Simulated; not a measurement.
Program: an electronic-structure code.

Input:

```yaml
crystal:
  lattice:
    - [2.291, 6.46, 5.251]
    - [2.291, -6.46, 5.251]
    - [9.164, 0.0, 0.0]
  atoms:
    - { symbol: Tl, position: [0.05613823, 0.24596973, 0.10294607] }
    - { symbol: Tl, position: [0.39216805, 0.28539989, 0.1703643] }
    - { symbol: I, position: [0.79572203, 0.43589939, 0.16371158] }
    - { symbol: I, position: [0.76155725, 0.09457299, 0.02478378] }
    - { symbol: Tl, position: [0.01139834, 0.2407454, 0.69211858] }
    - { symbol: Tl, position: [0.33729332, 0.20554536, 0.56742614] }
    - { symbol: I, position: [0.85584898, 0.5319901, 0.67567563] }
    - { symbol: I, position: [0.75702002, 0.03197271, 0.53236752] }
    - { symbol: Tl, position: [0.62865937, 0.71689536, 0.41250914] }
    - { symbol: Tl, position: [1.02979485, 0.85242597, 0.25372245] }
    - { symbol: I, position: [0.30698688, 0.92366289, 0.40515736] }
    - { symbol: I, position: [0.13974861, 0.45509186, 0.33362249] }
    - { symbol: Tl, position: [0.5005557, 0.75438215, 1.02506901] }
    - { symbol: Tl, position: [0.95287091, 0.71218758, 0.88795034] }
    - { symbol: I, position: [0.31268437, 1.01380746, 0.93268509] }
    - { symbol: I, position: [0.28225535, 0.5322675, 0.71943358] }
    - { symbol: Li, position: [0.53792246, 0.22345427, 0.90659778] }
total_charge: 1
basis:
  ecutwfc: 420.0
kpoints:
  mp_grid: { grid: [2, 2, 2] }
hamiltonian:
  xc: pbe
  dispersion: d3bj
scf:
  occupations: { method: fermi_dirac, width: 0.05 }
  lower_state_search: "off"
  max_iter: 100
md:
  timestep: 1
  n_steps: 25
  ensemble: nvt_langevin
  temperature: 2100.0
  initial_velocities: maxwell_boltzmann
  seed: 90770
  friction: 0.05
  temperature_schedule: [{ n_steps: 500, end_temperature: 100.0 }]
```

Run as:

```bash
$ dft run input.yaml --threads 4 --pin off --max-ram 10240MiB --backend cpu --events-out ev --progress --plain --runs-dir out
```

Problem. Does this input run?

Solution. The program refused the input.

```
Error: invalid value for `md.temperature_schedule`: takes 500 steps (the sum of its n_steps), more than the run's md.n_steps: 25 — raise that, or shorten the schedule
```

Run time: the PBE-D3(BJ) dynamics run behind this (17 atoms in its input) lasted 0.25 s of wall time on 4 threads of Intel Xeon Platinum 8375C (Ice Lake), with a peak memory of 0.14 GiB. The host was shared, and the program was a development build.
